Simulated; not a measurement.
**Cu3Te2: one candidate structure**

Aim: relax Cu3Te2 from this start, structure listed in a database for this formula (P4mm, No. 99), and see where it ends.

Computed with an electronic-structure code (DFT r2SCAN, scalar-relativistic, plane waves, PAW, unless a step's input says otherwise).

**1. Starting point**

The structure is tetragonal, space group P4mm (No. 99). Conventional cell: a = 4.049 Å, b = 4.049 Å, c = 5.963 Å, α = 90.00°, β = 90.00°, γ = 90.00°. Around Cu (site symmetry 2mm) lie 4 Te at 2.60 to 2.69 Å and 6 Cu at 2.62 to 2.86 Å. Cu (site symmetry 4mm) is surrounded by 4 Cu at 2.62 Å and 5 Te at 2.68 to 2.86 Å. Te (site symmetry 4mm) has 5 Cu at 2.60 to 2.68 Å as nearest neighbours. Around Te (site symmetry 4mm) lie 8 Cu at 2.69 to 2.86 Å.

Coordinates:

```cif
data_structure
_symmetry_space_group_name_H-M 'P 1'
_symmetry_Int_Tables_number 1
_cell_length_a 4.0487
_cell_length_b 4.0487
_cell_length_c 5.9633
_cell_angle_alpha 90.000
_cell_angle_beta 90.000
_cell_angle_gamma 90.000
_cell_volume 97.75
loop_
_atom_site_label
_atom_site_type_symbol
_atom_site_fract_x
_atom_site_fract_y
_atom_site_fract_z
_atom_site_occupancy
Cu1 Cu 0.50000 0.00000 0.99346 1
Cu2 Cu 0.00000 0.50000 0.99346 1
Cu3 Cu 0.00000 0.00000 0.27214 1
Te1 Te 0.00000 0.00000 0.72113 1
Te2 Te 0.50000 0.50000 0.28981 1
```

**2. A first look at the start**

Input file input.yaml:

```yaml
crystal:
  lattice:
    - [4.04873138, 0.0, 0.0]
    - [0.0, 4.04873138, 0.0]
    - [0.0, 0.0, 5.96329066]
  atoms:
    - { symbol: Cu, position: [0.5, 0.0, 0.99346128] }
    - { symbol: Cu, position: [0.0, 0.5, 0.99346128] }
    - { symbol: Cu, position: [0.0, 0.0, 0.27213846] }
    - { symbol: Te, position: [0.0, 0.0, 0.72112866] }
    - { symbol: Te, position: [0.5, 0.5, 0.28981032] }
basis:
  ecutwfc: 500
kpoints:
  mp_grid: { grid: [4, 4, 4] }
hamiltonian:
  xc: r2scan
scf:
  occupations: { method: gaussian, width: 0.1 }
  lower_state_search: "off"
output:
  forces: true
  stress: true
  eigenvalues: true
```

The run is started by

```
dft run input.yaml --threads 4 --pin off --max-ram 10240MiB --backend cpu --events-out ev --progress --plain --runs-dir out
```

The program printed (excerpt; [...] marks lines left out):

```text
Warning: RAYON_NUM_THREADS=4 ignored (pool sized by the plan → 4); use --threads N
[...]
Pseudopotentials: kind: paw
Pseudopotential: Cu, paw, valence charge 19, recommended cutoff 500 eV (meta_gga), Cu.paw
Pseudopotential: Te, paw, valence charge 16, recommended cutoff 500 eV (meta_gga), Te.paw
Functional definition: r2SCAN
[...]
Crystal: 5 atoms, lattice volume = 97.752 Å³
Basis set: ecut = 500 eV, 2493 PW (Γ), exchange–correlation on 120×120×180 points (64 copies of the dense FFT grid, shifted against one another)
Bands: 54, of which v1, the nominal top of the filled ones, is band 45 counted from 1 (44 counted from 0)
Symmetry: 8 space group operations
[...]
SCF converged after 8 iterations
Free energy (F): -33883.598181 eV
[...]
E sigma→0 (E₀):  -33883.594603 eV
Entropy (-TS):   -0.007155 eV (-1.431 meV/atom)
Fermi energy:    12.412367 eV
[...]
--- Forces (eV/Å), atoms counted from 1 ---
  atom   1  Cu     0.00000000    -0.00000000     0.04937696
  atom   2  Cu     0.00000000     0.00000000     0.04937696
  atom   3  Cu     0.00000000     0.00000000    -0.00690978
  atom   4  Te    -0.00000000     0.00000000    -0.14622644
  atom   5  Te     0.00000000    -0.00000000     0.05443311
[...]
--- Stress (GPa, compression-positive) ---
       -0.166189       0.000000      -0.000000
        0.000000      -0.166189       0.000000
       -0.000000       0.000000       0.941881
  P = ⅓ Tr σ = 0.2032 GPa (2.032 kbar)
--- Band table (eV; the first three rows and the last of 18) ---
[...]
```

Wall time 6.8 s (4 threads of Intel Xeon Platinum 8259CL at 2.50GHz (Skylake/Cascade Lake), shared host); peak memory 0.64 GiB.

Read-out: pressure 0.2 GPa, largest force 0.15 eV/Å, gap on this mesh none (metal). By this gap the next run takes a mesh of 10×10×6.

(Continued in part 2 of 3.)
